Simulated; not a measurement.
# InP3: a P vacancy, part 3 of 3

Aim: put a P vacancy into a supercell of InP3 (R-3m host), relax it, and see where its spin, its levels and any extra charge sit.

DFT PBE, scalar-relativistic, plane waves, PAW. Earlier steps stand in the parts before.

**6. Charge state +2 at the neutral geometry**

A uniform background compensates the charge; no finite-size correction is applied.

The input, input.yaml:

```yaml
crystal:
  lattice:
    - [7.449, 4.300682, 6.59]
    - [-7.449, 4.300682, 6.59]
    - [0.0, -8.601364, 6.59]
  atoms:
    - { symbol: In, position: [0.1329258411, 0.136878013, 0.1331568494] }
    - { symbol: In, position: [0.1507930094, 0.1338250028, 0.6276424211] }
    - { symbol: In, position: [0.1349742774, 0.6365271637, 0.1351892974] }
    - { symbol: In, position: [0.1367232088, 0.6356604636, 0.6358573397] }
    - { symbol: In, position: [0.6274688427, 0.1338312978, 0.1509993813] }
    - { symbol: In, position: [0.6434236161, 0.1371091691, 0.6435907942] }
    - { symbol: In, position: [0.6356858041, 0.6356414092, 0.1369038616] }
    - { symbol: In, position: [0.6382283622, 0.6332104808, 0.6383940852] }
    - { symbol: In, position: [0.3647785032, 0.3798673328, 0.3647069326], spin: 0.2 }
    - { symbol: In, position: [0.3611282819, 0.3619807494, 0.8642081072] }
    - { symbol: In, position: [0.3658541541, 0.8554841407, 0.3656283168], spin: 0.2 }
    - { symbol: In, position: [0.3619388074, 0.8661013406, 0.8647138309] }
    - { symbol: In, position: [0.8642101134, 0.3619360106, 0.3613356061] }
    - { symbol: In, position: [0.8617870806, 0.3622172824, 0.8619486432] }
    - { symbol: In, position: [0.8647309966, 0.8660785156, 0.3621475276] }
    - { symbol: In, position: [0.8612053347, 0.8621024054, 0.8613338913] }
    - { symbol: P, position: [0.3970751189, 0.1203557354, 0.8994854251] }
    - { symbol: P, position: [0.4015313351, 0.6195995988, 0.4018076887] }
    - { symbol: P, position: [0.3965827168, 0.6204529104, 0.8971409761] }
    - { symbol: P, position: [0.8993050693, 0.1203181803, 0.3972539474] }
    - { symbol: P, position: [0.8953360649, 0.119956304, 0.8955168278] }
    - { symbol: P, position: [0.896963854, 0.620413774, 0.3967583084] }
    - { symbol: P, position: [0.8964887956, 0.6205369093, 0.8966708306] }
    - { symbol: P, position: [0.3971326606, 0.3951518511, 0.1210119946] }
    - { symbol: P, position: [0.4008694304, 0.3957983679, 0.6224372971] }
    - { symbol: P, position: [0.3942827766, 0.8983477466, 0.1248294191] }
    - { symbol: P, position: [0.4019326299, 0.9065942949, 0.6136797589] }
    - { symbol: P, position: [0.896413197, 0.3977070904, 0.1197957864] }
    - { symbol: P, position: [0.9000455052, 0.3954363471, 0.6195867256] }
    - { symbol: P, position: [0.8942645065, 0.8975618525, 0.1188973023] }
    - { symbol: P, position: [0.9009950958, 0.899813791, 0.6185813931] }
    - { symbol: P, position: [0.1209392359, 0.3950565693, 0.3972741311] }
    - { symbol: P, position: [0.1196180974, 0.3977211247, 0.8966303292] }
    - { symbol: P, position: [0.1248107276, 0.8982789238, 0.3944234595] }
    - { symbol: P, position: [0.1187299667, 0.897565982, 0.8944578379] }
    - { symbol: P, position: [0.6223449453, 0.3957672304, 0.4011290762] }
    - { symbol: P, position: [0.6194096339, 0.3954628995, 0.9001451253] }
    - { symbol: P, position: [0.613514958, 0.906647506, 0.4022162052] }
    - { symbol: P, position: [0.6184425448, 0.8998172345, 0.9010345906] }
    - { symbol: P, position: [0.1011101656, 0.3791731873, 0.1013109169] }
    - { symbol: P, position: [0.1053413424, 0.3774912344, 0.6014887405] }
    - { symbol: P, position: [0.0998419318, 0.8789230696, 0.1000209909] }
    - { symbol: P, position: [0.1058441318, 0.8784312445, 0.5990398626] }
    - { symbol: P, position: [0.6013297282, 0.3775156972, 0.105433022] }
    - { symbol: P, position: [0.6054476912, 0.3793038875, 0.6056956481] }
    - { symbol: P, position: [0.5989050263, 0.8784255354, 0.1058794599] }
    - { symbol: P, position: [0.6045735232, 0.8743270837, 0.6048491163] }
    - { symbol: P, position: [0.3757625432, 0.1031032582, 0.1035688245] }
    - { symbol: P, position: [0.402960166, 0.1057477592, 0.5709849633], spin: 0.2 }
    - { symbol: P, position: [0.3774663366, 0.6013332159, 0.1024013824] }
    - { symbol: P, position: [0.3795556745, 0.6006963203, 0.6064347597] }
    - { symbol: P, position: [0.8751082724, 0.1016696237, 0.1017313408] }
    - { symbol: P, position: [0.8835055022, 0.1043752748, 0.6022959751] }
    - { symbol: P, position: [0.8775319372, 0.6024693596, 0.1015418457] }
    - { symbol: P, position: [0.8806440775, 0.6003853971, 0.601239024] }
    - { symbol: P, position: [0.1033849386, 0.1030143399, 0.3759579385] }
    - { symbol: P, position: [0.101546223, 0.1016707868, 0.8753136469] }
    - { symbol: P, position: [0.1022371356, 0.6012488496, 0.37764238] }
    - { symbol: P, position: [0.1013525741, 0.6024783113, 0.8777393565] }
    - { symbol: P, position: [0.5707664594, 0.1058300246, 0.4031532539], spin: 0.2 }
    - { symbol: P, position: [0.6021267191, 0.1043892569, 0.8836686823] }
    - { symbol: P, position: [0.6061804325, 0.6006474838, 0.3797666004] }
    - { symbol: P, position: [0.6010557094, 0.6004067354, 0.8808260094] }
magnetization:
  spin_polarized: true
total_charge: 2
basis:
  ecutwfc: 420
  fft_grid_basis: typed
kpoints:
  mp_grid: { grid: [3, 3, 3] }
hamiltonian:
  xc: pbe
  pseudopotentials: { kind: paw }
scf:
  occupations: { method: gaussian, width: 0.05 }
output:
  forces: true
  stress: false
  eigenvalues: true
  bader: true
  write_density: true
  volumetric_format: npy
  populations: true
```

Started as:

```
dft run input.yaml --threads 8 --pin off --max-ram 16384MiB --backend cpu --events-out ev --progress --plain --runs-dir out
```

The program printed:

```text
Warning: RAYON_NUM_THREADS=8 ignored (pool sized by the plan → 8); use --threads N
Engine: dft, x86_64-unknown-linux-gnu
Pseudopotentials: kind: paw
Pseudopotential: In, paw, valence charge 13, recommended cutoff 420 eV (normal), In.paw
Pseudopotential: P, paw, valence charge 5, recommended cutoff 420 eV (normal), P.paw
Functional definition: PBE
  parameter kappa = 0.804
  parameter beta = 0.06672455060314922
  exchange = pbe_x(kappa = kappa, mu = beta*pi^2/3)
  correlation = pbe_c(beta = beta)
Crystal: 63 atoms, lattice volume = 1266.695 Å³
Basis set: ecut = 420 eV, 24701 PW (Γ), exchange–correlation on 150×150×150 points (8 copies of the dense FFT grid, shifted against one another)
Bands: 284, of which v1, the nominal top of the filled ones, is band 221 counted from 1 (220 counted from 0)
Symmetry: 1 space group operations
Space group: P1 (ITA 1), of the structure as read, at distance tolerance 1.1e-4 Å
Magnetic group: BNS 1.1 (UNI 1), of the structure as read, at distance tolerance 1.1e-4 Å
k-points: 14 of 27 (time reversal used)
Non-local potential: In, projectors of the file, l = 0: 2, l = 1: 2, l = 2: 2, l = 3: 2
Non-local potential: P, projectors of the file, l = 0: 2, l = 1: 2, l = 2: 2
PAW form: soft (Blöchl's): semilocal exchange-correlation on the pseudo side does not see the compensation charge
PAW one-centre angular grid: In, 590 points (default); XC on 64 Gauss nodes
PAW one-centre angular grid: P, 110 points (default); XC on 64 Gauss nodes
Initial density: superposition of atomic densities (chi_scale 0.1, normalization cell)
Starting moments: Σ|m| = 0.8 μB on 4 of 63 sites
Initial wavefunctions: pseudopotential atomic-orbital guess
Functional: x = pbe(κ = 0.804, μ = 0.2195149727645171), c = pbe(β = 0.06672455060314922)
SCF iter   1: F=—  HF=-125107.661572 eV  |F-HF|=—  |Δ(HF+E_count)|=         —  Δρ=1.89e-2 (↑1.88e-2 ↓1.89e-2)  dr2=2.12e1  dr2_m=5.28e-2  M=0.094 μB ∫|m|=0.172 μB  β_m=0.30  ethr=3.10e-3  ⟨swp⟩=7.8  Hψ=36689  notcnv=0  defer=854
preconditioner: auto → Kerker (q_TF=auto, 2.288 Å⁻¹)  [metal: Δε(μ)=0.011 eV  Ē_g=11.381 eV  σ=0.050 eV  W_gap=0.13  n_scr=256 (ndim 8)  ℏωp=21.9 eV  f_vac=0.000  D(μ)=9.03/eV (n_scr^D=26)]
spin=Collinear: Kerker preconditioning applied to the charge; magnetization (m = ρ↑ − ρ↓) channel mixes plain (no charge-response kernel on spin).
SCF iter   2: F=—  HF=-125105.410333 eV  |F-HF|=—  |Δ(HF+E_count)|=    2.25e0  Δρ=1.45e-2 (↑1.44e-2 ↓1.45e-2)  dr2=1.26e1  dr2_m=2.70e-2  M=0.076 μB ∫|m|=0.135 μB  β_m=0.30  ethr=3.10e-3  ⟨swp⟩=1.0  Hψ=9156  notcnv=0  defer=1026
SCF iter   3: F=—  HF=-125102.896120 eV  |F-HF|=—  |Δ(HF+E_count)|=    2.51e0  Δρ=2.92e-3 (↑2.82e-3 ↓2.92e-3)  dr2=4.55e-1  dr2_m=1.35e-2  M=0.111 μB ∫|m|=0.137 μB  β_m=0.30  ethr=2.86e-3  ⟨swp⟩=2.9  Hψ=9978  notcnv=0  defer=1052
[... 5 lines left out ...]
spin-set hold released at iteration 7 (site moments contracting): the magnetisation degrees of freedom join the quasi-Newton model from the next iteration; the mixer history was flushed
[... 4 lines left out ...]
SCF iter  12: F=—  HF=-125102.799527 eV  |F-HF|=—  |Δ(HF+E_count)|=   1.15e-3  Δρ=6.60e-6 (↑6.29e-6 ↓6.60e-6)  dr2=3.34e-6  dr2_m=2.69e-7  M=-0.002 μB ∫|m|=0.003 μB  β_m=0.96  ethr=7.04e-9  ⟨swp⟩=2.0  Hψ=12634  notcnv=0  defer=1576
SCF iter  13: F=—  HF=-125102.799528 eV  |F-HF|=—  |Δ(HF+E_count)|=   1.02e-6  Δρ=1.79e-6 (↑1.79e-6 ↓1.64e-6)  dr2=4.44e-7  dr2_m=1.18e-8  M=-0.000 μB ∫|m|=0.001 μB  β_m=0.98  ethr=7.58e-10  ⟨swp⟩=2.8  Hψ=10350  notcnv=0  defer=1576
SCF iter  14: F=-125102.799528 eV  HF=-125102.799528 eV  |F-HF|=5.56e-8  |Δ(HF+E_count)|=   6.40e-8  Δρ=7.21e-7 (↑7.21e-7 ↓6.52e-7)  dr2=9.57e-8  dr2_m=4.20e-10  M=-0.000 μB ∫|m|=0.000 μB  ethr=2.27e-11  ⟨swp⟩=14.0  Hψ=52595  notcnv=0
SCF 1 converged in 14 iterations: F = -125102.799528 eV  dr2 = 9.57e-8
[... 113 lines left out ...]
    16      P      4.9470     0.0000
    17      P      4.9411    -0.0000
    18      P      4.9520    -0.0000
    19      P      4.9470     0.0000
    20      P      4.9531    -0.0000
    21      P      4.9521    -0.0000
    22      P      4.9509    -0.0000
    23      P      4.9451    -0.0000
    24      P      4.9407    -0.0000
    25      P      4.9560    -0.0000
    26      P      4.9253    -0.0000
    27      P      4.9522    -0.0000
    28      P      4.9463    -0.0000
    29      P      4.9536    -0.0000
    30      P      4.9440     0.0000
    31      P      4.9452    -0.0000
    32      P      4.9521    -0.0000
    33      P      4.9563    -0.0000
    34      P      4.9535    -0.0000
    35      P      4.9407    -0.0000
    36      P      4.9463    -0.0000
    37      P      4.9252    -0.0000
    38      P      4.9441     0.0000
    39      P      4.9551     0.0000
    40      P      4.9545     0.0000
    41      P      4.9430    -0.0000
    42      P      4.9506    -0.0000
    43      P      4.9545     0.0000
    44      P      4.9576    -0.0000
    45      P      4.9506    -0.0000
    46      P      4.9537    -0.0000
    47      P      4.9460    -0.0000
    48      P      4.9894     0.0000
    49      P      4.9575     0.0000
    50      P      4.9611    -0.0000
    51      P      4.9489    -0.0000
    52      P      4.9558    -0.0000
    53      P      4.9542     0.0000
    54      P      4.9535     0.0000
    55      P      4.9459    -0.0000
    56      P      4.9489    -0.0000
    57      P      4.9574     0.0000
    58      P      4.9542     0.0000
    59      P      4.9895     0.0000
    60      P      4.9558    -0.0000
    61      P      4.9611    -0.0000
    62      P      4.9535     0.0000
  spilling = 0.007006 (of n_electrons = 441.000000)
--- Bader charges: 63 sites ---
  site symbol  charge [e]  shift [e]    m [muB]
     0     In      0.9232     0.0014     0.0000
     1     In      0.9033     0.0007     0.0000
     2     In      0.9230     0.0014     0.0000
     3     In      0.9275     0.0014     0.0000
     4     In      0.9033     0.0007     0.0000
     5     In      0.9198     0.0016     0.0000
     6     In      0.9275     0.0014     0.0000
     7     In      0.9324     0.0015     0.0000
     8     In      0.9012     0.0011     0.0000
     9     In      0.9206     0.0015     0.0000
    10     In      0.9067     0.0017     0.0000
    11     In      0.9298     0.0010     0.0000
    12     In      0.9208     0.0015     0.0000
    13     In      0.9230     0.0014     0.0000
    14     In      0.9299     0.0010     0.0000
    15     In      0.9236     0.0013     0.0000
    16      P     -0.2730     0.0004     0.0000
    17      P     -0.3188     0.0014     0.0000
    18      P     -0.2622     0.0003     0.0000
    19      P     -0.2730     0.0004     0.0000
    20      P     -0.2618     0.0003     0.0000
    21      P     -0.2622     0.0003     0.0000
    22      P     -0.2681     0.0005     0.0000
    23      P     -0.2629     0.0007     0.0000
    24      P     -0.2663     0.0006     0.0000
    25      P     -0.2752     0.0006     0.0000
    26      P     -0.2729     0.0003     0.0000
    27      P     -0.2690     0.0005     0.0000
    28      P     -0.2584     0.0004     0.0000
    29      P     -0.2696     0.0005     0.0000
    30      P     -0.2683     0.0006     0.0000
    31      P     -0.2630     0.0006     0.0000
    32      P     -0.2691     0.0005     0.0000
    33      P     -0.2752     0.0006     0.0000
    34      P     -0.2697     0.0005     0.0000
    35      P     -0.2666     0.0006     0.0000
    36      P     -0.2583     0.0004     0.0000
    37      P     -0.2733     0.0003     0.0000
    38      P     -0.2681     0.0006     0.0000
    39      P     -0.2713     0.0005     0.0000
    40      P     -0.2657     0.0003     0.0000
    41      P     -0.2562     0.0004     0.0000
    42      P     -0.2728     0.0006     0.0000
    43      P     -0.2657     0.0003     0.0000
    44      P     -0.2761     0.0002     0.0000
    45      P     -0.2728     0.0006     0.0000
    46      P     -0.2659     0.0003     0.0000
    47      P     -0.2790     0.0004     0.0000
    48      P     -0.2957     0.0001     0.0000
    49      P     -0.2763     0.0004     0.0000
    50      P     -0.2708     0.0003     0.0000
    51      P     -0.2591     0.0003     0.0000
    52      P     -0.2562     0.0003     0.0000
    53      P     -0.2706     0.0005     0.0000
    54      P     -0.2742     0.0005     0.0000
    55      P     -0.2790     0.0004     0.0000
    56      P     -0.2590     0.0003     0.0000
    57      P     -0.2763     0.0004     0.0000
    58      P     -0.2706     0.0004     0.0000
    59      P     -0.2959     0.0001     0.0000
    60      P     -0.2562     0.0003     0.0000
    61      P     -0.2711     0.0003     0.0000
    62      P     -0.2741     0.0005     0.0000
  estimated error of the sums over rays = 4.3e-4 e
```

Wall time 8.7 min (8 threads of Intel Xeon Platinum 8259CL at 2.50GHz (Skylake/Cascade Lake), shared host); peak memory 14 GiB.

Change of density from the neutral defect, for each electron.

Change of density from the neutral defect, for each electron in a lattice plane of the grid's cell (edges 10.84 and 10.84 Å, at 0.134 of the third edge), which holds In and P.

Ten even steps from '0' (-8.47 × 10⁻³ e/Å³) to '9' (1.14 × 10⁻³ e/Å³):
```
875678887888875578888888
876667877888877767888888
888877887788777778887888
766678888778876778888888
877777888888887778888888
877877788877887777788778
777888778844687877777766
777888668930588887766855
788877667974798888777876
887888776788985578887888
875578887788850157887888
886567888888897567877888
888777888887779988887777
776678888887766788888778
877778888888766777888888
877777777778878887787778
877887777657888987777767
778887767745788777767856
887777777867887777767877
887788888888887788877888
```
Columns run along the first of these edges and rows up along the second, over one cell in 24 and 20 even steps from the bottom left corner. Atoms in the plane (fractional): In at (0.13, 0.13), In at (0.15, 0.63), In at (0.63, 0.15), In at (0.64, 0.64), P at (0.40, 0.90), P at (0.90, 0.40).

*Does the defect hold the charge?*

The hole is spread through the supercell, as for a shallow or band-like state: about 10 % lies on the atoms within 3.2 Å of the site, which are 10 % of all atoms.
Neither charge state has a moment in this calculation.

**7. Outcome**

What follows sums up all 3 parts.

| quantity | value |
| --- | --- |
| gap of the perfect supercell on its mesh | none (metal) |
| neutral defect | moment 0.00 μB, largest force 0.05 eV/Å |
| charge +2 | moment 0.00 μB, largest force 0.19 eV/Å |

In words: The state is spread through the supercell, as for a shallow or band-like state: about 10 % lies on the atoms within 3.2 Å of the site, which are 10 % of all atoms. Its character is P 3p (75 %), In 5s (10 %) and In 5p (10 %). The hole is spread through the supercell, as for a shallow or band-like state: about 10 % lies on the atoms within 3.2 Å of the site, which are 10 % of all atoms. Neither charge state has a moment in this calculation. The supercell is small: defect states overlap with their copies.
